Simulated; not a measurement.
**BAsO4: where the electrons are**

Aim: see in BAsO4 how the density differs from that of free atoms, which states sit where, how compression changes the bonding charge, how the density follows a moved atom, where a hole goes and how the functional moves the density. The geometry is as listed and is not relaxed.

Method: DFT PBE, scalar-relativistic, plane waves, PAW.

## (1) The starting structure

The structure is tetragonal, space group I-4 (No. 82). Conventional cell: a = 4.458 Å, b = 4.458 Å, c = 6.796 Å, α = 90.00°, β = 90.00°, γ = 90.00°. Around B (site symmetry -4) lie 4 O at 1.49 Å. As (site symmetry -4) is surrounded by 4 O at 1.66 Å. O (site symmetry 1) is surrounded by 1 B at 1.49 Å and 1 As at 1.66 Å.

Structure file:

```cif
data_structure
_symmetry_space_group_name_H-M 'P 1'
_symmetry_Int_Tables_number 1
_cell_length_a 4.4580
_cell_length_b 4.4580
_cell_length_c 4.6350
_cell_angle_alpha 118.745
_cell_angle_beta 118.745
_cell_angle_gamma 90.000
_cell_volume 67.53
loop_
_atom_site_label
_atom_site_type_symbol
_atom_site_fract_x
_atom_site_fract_y
_atom_site_fract_z
_atom_site_occupancy
B1 B 0.25000 0.75000 0.50000 1
As1 As 0.00000 0.00000 0.00000 1
O1 O 0.30000 0.40000 0.28000 1
O2 O 0.12000 0.70000 0.72000 1
O3 O 0.98000 0.88000 0.28000 1
O4 O 0.60000 0.02000 0.72000 1
```

The structure comes from the Crystallography Open Database.

## (2) The base run

input.yaml

```yaml
crystal:
  lattice:
    - [4.458, 0.0, 0.0]
    - [0.0, 4.458, 0.0]
    - [-2.229, -2.229, 3.398]
  atoms:
    - { symbol: B, position: [0.25, 0.75, 0.5] }
    - { symbol: As, position: [0.0, 0.0, 0.0] }
    - { symbol: O, position: [0.3, 0.4, 0.28] }
    - { symbol: O, position: [0.12, 0.7, 0.72] }
    - { symbol: O, position: [0.98, 0.88, 0.28] }
    - { symbol: O, position: [0.6, 0.02, 0.72] }
basis:
  ecutwfc: 420
  fft_grid_basis: typed
kpoints:
  mp_grid: { grid: [8, 8, 8] }
hamiltonian:
  xc: pbe
  pseudopotentials: { kind: paw }
scf:
  occupations: { method: gaussian, width: 0.05 }
output:
  forces: true
  stress: true
  eigenvalues: true
  bader: true
  write_density: true
  volumetric_format: npy
  elf: true
```

The run is started by

```console
$ dft run input.yaml --threads 2 --pin off --max-ram 4096MiB --backend cpu --events-out ev --progress --plain --runs-dir out
```

The program printed, cut to the lines that bear on the results:

```text
Warning: RAYON_NUM_THREADS=2 ignored (pool sized by the plan → 2); use --threads N
[...]
Pseudopotentials: kind: paw
Pseudopotential: B, paw, valence charge 3, recommended cutoff 420 eV (normal), B.paw
Pseudopotential: As, paw, valence charge 15, recommended cutoff 420 eV (normal), As.paw
Pseudopotential: O, paw, valence charge 6, recommended cutoff 420 eV (normal), O.paw
Functional definition: PBE
[...]
Crystal: 6 atoms, lattice volume = 67.531 Å³
Basis set: ecut = 420 eV, 1323 PW (Γ), exchange–correlation on 60×60×64 points (8 copies of the dense FFT grid, shifted against one another)
Bands: 27, of which v1, the nominal top of the filled ones, is band 21 counted from 1 (20 counted from 0)
Symmetry: 4 space group operations
[...]
  atom   3  O      0.49131212     1.76018760     0.55927691
  atom   4  O      1.76018760    -0.49131212    -0.55927691
  atom   5  O     -0.49131212    -1.76018760     0.55927691
  atom   6  O     -1.76018760     0.49131212    -0.55927691
[...]
--- Stress (GPa, compression-positive) ---
        9.646284       0.000029      -0.000000
       -0.000029       9.646284       0.000000
       -0.000000      -0.000000      10.826122
  P = ⅓ Tr σ = 10.0396 GPa (100.396 kbar)
--- Band table (eV; the first three rows and the last of 78) ---
[... band rows left out ...]
[...]
--- Bader charges: 6 sites ---
  site symbol  charge [e]  shift [e]
     0      B      2.3684     0.0007
     1     As      2.8692     0.0315
     2      O     -1.3094     0.0077
     3      O     -1.3094     0.0077
     4      O     -1.3094     0.0077
     5      O     -1.3094     0.0077
  estimated error of the sums over rays = 5.9e-4 e
```

Run time: 55 s. Hardware: 2 threads of Arm Neoverse N1, shared host; peak memory 0.44 GiB.

## (3) Density, ELF and deformation density

Axes a, b and c in the maps are those of this run's conventional cell (a, b, c = 4.458, 4.458, 6.796 Å).

Density in a lattice plane of the grid's cell (edges 4.46 and 6.80 Å, at 0.000 of the third edge), which holds B and As.

Ten even steps from '0' (0.01 e/Å³) to '9' (34.31 e/Å³):
```
4200000000000002
0000000000000000
0000000000000000
0000000000000000
0000000000000000
0000000000000000
0000000000000000
0000000000000000
0000000000000000
0000000000000000
0000000000000000
0000000000000000
0000000000000000
0000000000000000
0000000000000000
0000000000000000
0000000000000000
0000000000000000
4200000000000002
9510000000000015
```
Columns run along the first of these edges and rows up along the second, over one cell in 16 and 20 even steps from the bottom left corner. Atoms in the plane (fractional): B at (0.50, 0.25), As at (0.00, 0.00).

ELF in the same plane.

Ten even steps from ' ' (0.00) to '@' (0.74):
```
..--++==::..          ..::==++--
==++==--::..          ..::--==++
--------::..          ..::------
....::::....          ....::::..
                                
                                
                                
                                
                                
                                
      ..::::::..  ..::::::..    
      ::--====::::::====--::    
      ..::--++==--==++--::..    
        ..::--::  ::--::..      
    ::----====      ====----::  
..::++##%%@@@@==  ==@@@@%%##++::
--==##@@@@@@@@**--**@@@@@@@@##==
==++##@@@@%%##==::==##%%@@@@##++
..--**####**==::  ::==**####**--
--::==++==::..      ..::==++==::
```
Columns run along the first of these edges and rows up along the second, over one cell in 16 and 20 even steps from the bottom left corner. Atoms in the plane (fractional): B at (0.50, 0.25), As at (0.00, 0.00).

Both are smooth fields of the valence electrons: close to the nuclei they are not physical.

Outside the cores ELF peaks at 0.89 beside O, off the lines to its neighbours, 0.6 Å from O; 0.88 on the B–O line, 0.7 Å from B.

The reference for the deformation density is the superposition of neutral spherical atoms (taken from a run stopped after its first cycle, not shown).

Deformation density: the crystal less neutral atoms. These are valence pseudo-densities (PAW): inside the atomic spheres they are not the true ones.

Deformation density in a lattice plane of the grid's cell (edges 4.46 and 4.64 Å, at 0.000 of the third edge), which holds As and O.

Ten even steps from '0' (-252.75 × 10⁻³ e/Å³) to '9' (544.92 × 10⁻³ e/Å³):
```
641112222222223333322247
211122222222233344543223
011222222222334446653210
112222222223444214653100
122222222234553003543111
222222112245323445432222
222222112343138964332222
222222222233357643322222
333332222233344433322222
333433222223333333333333
455443222223333333333334
675433222222333333333345
765433222222233333333456
555432222222233333333455
555322112222223333333345
543211112222223333333345
321100112222222222222233
232100112222222222221112
674101122222222222211014
973111222222222222211137
```
Columns run along the first of these edges and rows up along the second, over one cell in 24 and 20 even steps from the bottom left corner. Atoms in the plane (fractional): As at (0.00, 0.00), O at (0.60, 0.72).

> Describe the bonding charge.

B–O (1.49 Å): Δρ is +0.35 e/Å³ at the midpoint, with a peak of 0.38 e/Å³ 0.7 Å from O: a build-up of bond charge, the mark of a shared pair. As–O (1.66 Å): Δρ is +0.19 e/Å³ at the midpoint, with a peak of 0.31 e/Å³ 0.7 Å from O: covalent bond charge. The rearranged charge, half the integral of |Δρ|, is about 0.28 e an atom. Bader charges: B +2.37, As +2.87 and O −1.31 e.

> Does the calculation give a gap?

It is gapped, with a Kohn–Sham gap of 5.2 eV on the k-point mesh.

## (4) Densities by energy window

The windows are set from the levels of the base run, in eV from its Fermi level.

Edit input.yaml of step 2 so:

```diff
@@ -22,9 +22,28 @@
   occupations: { method: gaussian, width: 0.05 }
+  n_extra_bands: 6
 output:
   forces: true
-  stress: true
+  stress: false
   eigenvalues: true
-  bader: true
-  write_density: true
+  bader: false
+  write_density: false
   volumetric_format: npy
-  elf: true
+  band_densities:
+    - { e_range: [-3.21, -2.6] }
+    - { e_range: [2.6, 3.21] }
+    - { e_range: [-6.19, -4.99] }
+    - { e_range: [-4.99, -3.8] }
+    - { e_range: [5.59, 7.73] }
+    - { e_range: [2.58, 4.74] }
+    - { e_range: [-6.2, -2.58] }
+  dos:
+    e_range: [-30, 8]
+    de: 0.02
+    method: { smearing: { sigma: 0.03, scheme: gaussian } }
+    projected: { site_lists: { As: [As], B: [B], O: [O] } }
+checkpoint:
+  read: start.run
+  write: ck
+  compress: false
+  write_wavefunctions: false
+  write_every: 100000
```

The run is started by

```console
$ dft run input.yaml --threads 2 --pin off --max-ram 4096MiB --backend cpu --events-out ev --progress --plain --runs-dir out
```

The program printed:

```text
Warning: RAYON_NUM_THREADS=2 ignored (pool sized by the plan → 2); use --threads N
scf.n_extra_bands = 6 over 21 filled bands (N_el = 42.0): the run solves 27 bands
Engine: dft, aarch64-unknown-linux-gnu
Pseudopotentials: kind: paw
Pseudopotential: B, paw, valence charge 3, recommended cutoff 420 eV (normal), B.paw
Pseudopotential: As, paw, valence charge 15, recommended cutoff 420 eV (normal), As.paw
Pseudopotential: O, paw, valence charge 6, recommended cutoff 420 eV (normal), O.paw
Functional definition: PBE
  parameter kappa = 0.804
  parameter beta = 0.06672455060314922
  exchange = pbe_x(kappa = kappa, mu = beta*pi^2/3)
  correlation = pbe_c(beta = beta)
Crystal: 6 atoms, lattice volume = 67.531 Å³
Basis set: ecut = 420 eV, 1323 PW (Γ), exchange–correlation on 60×60×64 points (8 copies of the dense FFT grid, shifted against one another)
Bands: 27, of which v1, the nominal top of the filled ones, is band 21 counted from 1 (20 counted from 0)
Symmetry: 4 space group operations
Space group: I-4 (ITA 82), of the structure as read, at distance tolerance 4.1e-5 Å
k-points: 78 of 512 (time reversal used)
Non-local potential: B, projectors of the file, l = 0: 2, l = 1: 2, l = 2: 1
Non-local potential: As, projectors of the file, l = 0: 2, l = 1: 2, l = 2: 3, l = 3: 1
Non-local potential: O, projectors of the file, l = 0: 2, l = 1: 2, l = 2: 1
PAW form: soft (Blöchl's): semilocal exchange-correlation on the pseudo side does not see the compensation charge
PAW one-centre angular grid: B, 110 points (default); XC on 64 Gauss nodes
PAW one-centre angular grid: As, 590 points (default); XC on 64 Gauss nodes
PAW one-centre angular grid: O, 110 points (default); XC on 64 Gauss nodes
Initial density: read from a saved state, or passed on in memory by an earlier SCF of this step, an earlier step, the calling program or the single point that the run made first
Stability of the state it starts from, as read at its close in the unpolarized treatment: not read negative (Ritz values of 1 − χ₀K, real part plus size of imaginary part, from 1.0 to 1.5, by its mixing steps under the symmetry group of the SCF that read it)
Initial wavefunctions: pseudopotential atomic-orbital guess
Functional: x = pbe(κ = 0.804, μ = 0.2195149727645171), c = pbe(β = 0.06672455060314922)
iter 1 solved again at ethr=3.33e-7 eV; its pass at ethr=3.10e-3 eV (dr2=1.40e-4 eV) is discarded
SCF iter   1: F=—  HF=-7281.619306 eV  |F-HF|=—  |Δ(HF+E_count)|=         —  Δρ=8.94e-6  dr2=3.47e-8  ethr=3.33e-7  ⟨swp⟩=3.0  Hψ=15204  notcnv=0
eigensolver tolerance schedule: the retry pair's looser diagonalisation over-reported the residual by 4025.31 of it (diagonalisation noise at 0.76 of the residual, at the tolerance the schedule requests for it); recorded, not acted on — ethr = c·dr2/N_el stays at c = 1.0e-1
preconditioner: auto → none  [insulator: Δε(μ)=5.222 eV  Ē_g=16.778 eV  σ=0.050 eV  W_gap=1.00  n_scr=14 (ndim 8)  ℏωp=25.6 eV  f_vac=0.162  D(μ)=0.00/eV (n_scr^D=0)  ε∞_Penn≈3.3]
SCF iter   2: F=—  HF=-7281.619306 eV  |F-HF|=—  |Δ(HF+E_count)|=   8.28e-8  Δρ=4.29e-6  dr2=4.90e-9  ethr=8.27e-11  ⟨swp⟩=7.6  Hψ=8780  notcnv=0
SCF iter   3: F=-7281.619306 eV  HF=-7281.619306 eV  |F-HF|=1.78e-9  |Δ(HF+E_count)|=   4.10e-9  Δρ=1.93e-6  dr2=8.27e-10  ethr=1.17e-11  ⟨swp⟩=2.0  Hψ=6630  notcnv=0
SCF 1 converged in 3 iterations: F = -7281.619306 eV  dr2 = 8.27e-10
NSCF: frozen V_eff on 78 k-points
SCF converged after 3 iterations
Free energy (F): -7281.619306 eV
Harris-Foulkes:  -7281.619306 eV  (|F-HF|=1.78e-9)
Internal energy: -7281.619306 eV  (E = F + TS)
E sigma→0 (E₀):  -7281.619306 eV
Fermi energy:    6.432889 eV
--- Per-component energies (eV) ---
  E_band       = -418.072627
  E_kinetic    = 859.310639
  E_local      = -4101.226269  (includes V_loc(G=0)·N_el)
  E_nonlocal   = -459.542419
  E_hartree    = 1851.414542
  E_xc         = -404.292626
  E_vxc        = -491.575315  (∫ρ·V_xc dr)
  E_paw        = -2555.783667  (= ΣΔE_a)
  E_vpaw       = 72.121220  (= ΣTr[D̂ρ^β])
  E_aug_tail   = 0.010024  (compensation charges beyond the density's cutoff)
  E_ewald      = -2471.509531
  E_smearing   = -0.000000  (= −TS)
  E_closure    = -0.000000  (closes the sum)
  Σ components = -7281.619306   (vs F -7281.619306, Δ=0.00e0)
--- Forces (eV/Å), atoms counted from 1 ---
  atom   1  B      0.00000000    -0.00000000     0.00000000
  atom   2  As     0.00000000     0.00000000     0.00000000
  atom   3  O      0.49127937     1.76007007     0.55918393
  atom   4  O      1.76007007    -0.49127937    -0.55918393
  atom   5  O     -0.49127937    -1.76007007     0.55918393
  atom   6  O     -1.76007007     0.49127937    -0.55918393
  max |Σ_I F_I| component: 0.00e0 eV/Å
--- Band table (eV; the first three rows and the last of 78) ---
  k-point 0: bands = ["-31.6380", "-31.6195", "-31.6195", "-31.5177", "-31.4822", "-16.8172", "-13.5621", "-13.5621", "-13.1894", "-6.7392", "-2.7187", "-2.7187", "-1.7141", "0.6855", "1.3910", "2.2476", "2.9108", "2.9108", "3.3103", "3.3938", "3.3938", "9.0434", "12.0517", "13.8664", "13.8664", "14.5860", "17.7959"]
  k-point 1: bands = ["-31.6381", "-31.6194", "-31.6194", "-31.5177", "-31.4822", "-16.7218", "-13.5803", "-13.5803", "-13.4042", "-6.4855", "-2.5926", "-2.5926", "-1.8859", "0.7799", "1.4477", "2.1535", "2.7999", "2.7999", "3.0425", "3.4173", "3.4173", "9.3957", "12.2501", "13.5518", "13.5518", "14.5806", "17.5790"]
  k-point 2: bands = ["-31.6381", "-31.6191", "-31.6191", "-31.5177", "-31.4822", "-16.4431", "-13.9427", "-13.6236", "-13.6236", "-5.8356", "-2.3377", "-2.2597", "-2.2597", "1.0266", "1.4595", "1.9883", "2.4477", "2.4477", "2.5156", "3.5359", "3.5359", "10.1689", "12.6842", "12.9361", "12.9361", "14.6386", "17.3016"]
  k-point 77: bands = ["-31.6380", "-31.6198", "-31.6191", "-31.5173", "-31.4821", "-15.7907", "-14.9717", "-13.7017", "-13.4022", "-5.2649", "-3.8019", "-1.9073", "-1.3631", "0.7312", "1.0538", "2.0289", "2.1453", "3.1077", "3.2559", "3.3251", "3.6573", "10.3822", "12.4821", "13.2417", "13.7914", "15.9024", "16.0564"]
--- Band densities, each state counted as filled ---
  window                                       electrons  max residual (eV)  cut levels
  e_range: [-3.21, -2.6]                        4.496094             2.1e-6           0
  e_range: [2.6, 3.21]                          0.105469             2.5e-4           0
  e_range: [-6.19, -4.99]                       3.675781             2.1e-6           0
  e_range: [-4.99, -3.8]                        4.835938             2.2e-6           0
  e_range: [5.59, 7.73]                         6.000000             1.4e-6           0
  e_range: [2.58, 4.74]                         2.000000             2.5e-4           0
  e_range: [-6.2, -2.58]                       16.000000             2.2e-6           0
```

Run time: 24 s. Hardware: 2 threads of Arm Neoverse N1, shared host; peak memory 0.43 GiB.

| window (eV from the valence-band maximum) | what it holds | electrons a cell | main Löwdin character |
| --- | --- | --- | --- |
| −3.6 to 0.0 eV | the whole upper valence band | 16.00 | O 2p (90 %) |
| −3.6 to −2.4 eV | the lower third of the upper valence band | 3.68 | O 2p (80 %) |
| −2.4 to −1.2 eV | the middle third of the upper valence band | 4.84 | O 2p (90 %) |
| −0.6 to 0.0 eV | the top of the valence band | 4.50 | O 2p (over 95 %) |
| +5.2 to +7.3 eV | a separate group of bands | 2.00 | As 4s (40 %), O 2p (35 %) and O 2s (15 %) |
| +5.2 to +5.8 eV | the bottom of the conduction band | 0.11 | As 4s (40 %), O 2p (30 %) and O 2s (20 %) |
| +8.2 to +10.3 eV | a separate group of bands | 6.00 | As 4p (60 %), O 2p (20 %) and O 2s (10 %) |

Density of the top of the valence band, scaled to one electron a cell, in a lattice plane of the grid's cell (edges 4.46 and 4.64 Å, at 0.000 of the third edge), which holds As and O.

Values in 10⁻³ per Å³, 12 rows by 12 columns:
```
  4.41   2.76   4.91   4.48   2.52   0.63   4.33  14.17  23.07  14.62   6.41   5.40
  1.30   2.75   3.16   1.83   0.70   4.45  27.02  91.08  69.72  25.11   9.44   2.88
  1.07   1.58   1.16   0.63   2.45  17.74 102.26 236.21 145.11  52.34  12.20   1.89
  0.38   1.16   1.50   1.59   4.85  22.99  67.46 314.29 221.84  37.14   6.29   0.69
  2.58   6.27   7.62   4.42   3.36  10.37  61.53 129.53  47.31   9.99   1.61   0.95
 19.56  40.07  31.20   8.74   2.01   5.57  19.56  18.63   7.36   1.76   1.67   5.33
125.76 172.08  50.06   8.56   0.93   2.49   4.30   3.41   1.25   1.36   5.07  26.88
224.81 136.82  28.49   3.58   0.36   0.79   1.01   0.83   0.44   2.19  11.78  65.17
 59.59  30.67   7.53   1.16   0.61   0.80   0.47   0.40   0.92   3.03  10.12  36.42
 10.26   6.45   1.43   1.21   1.55   1.38   1.02   0.15   0.87   1.51   3.87   6.42
  5.76   4.30   2.61   3.63   3.61   1.97   0.69   0.31   0.96   0.86   1.16   1.45
 10.01   5.44   3.74   5.54   4.33   1.87   0.48   1.87   4.33   5.54   3.74   5.44
```
Columns run along the first of these edges and rows up along the second, over one cell in 12 and 12 even steps from the bottom left corner. Atoms in the plane (fractional): As at (0.00, 0.00), O at (0.60, 0.72).

Löwdin projections on the PAW files' atomic orbitals give O 2p (over 95 %). In space (atomic cells sized by Bader volumes) the density divides as O over 95 %, As little and B little. The states are tightly held on the atoms.

(Continued in part 2 of 3.)
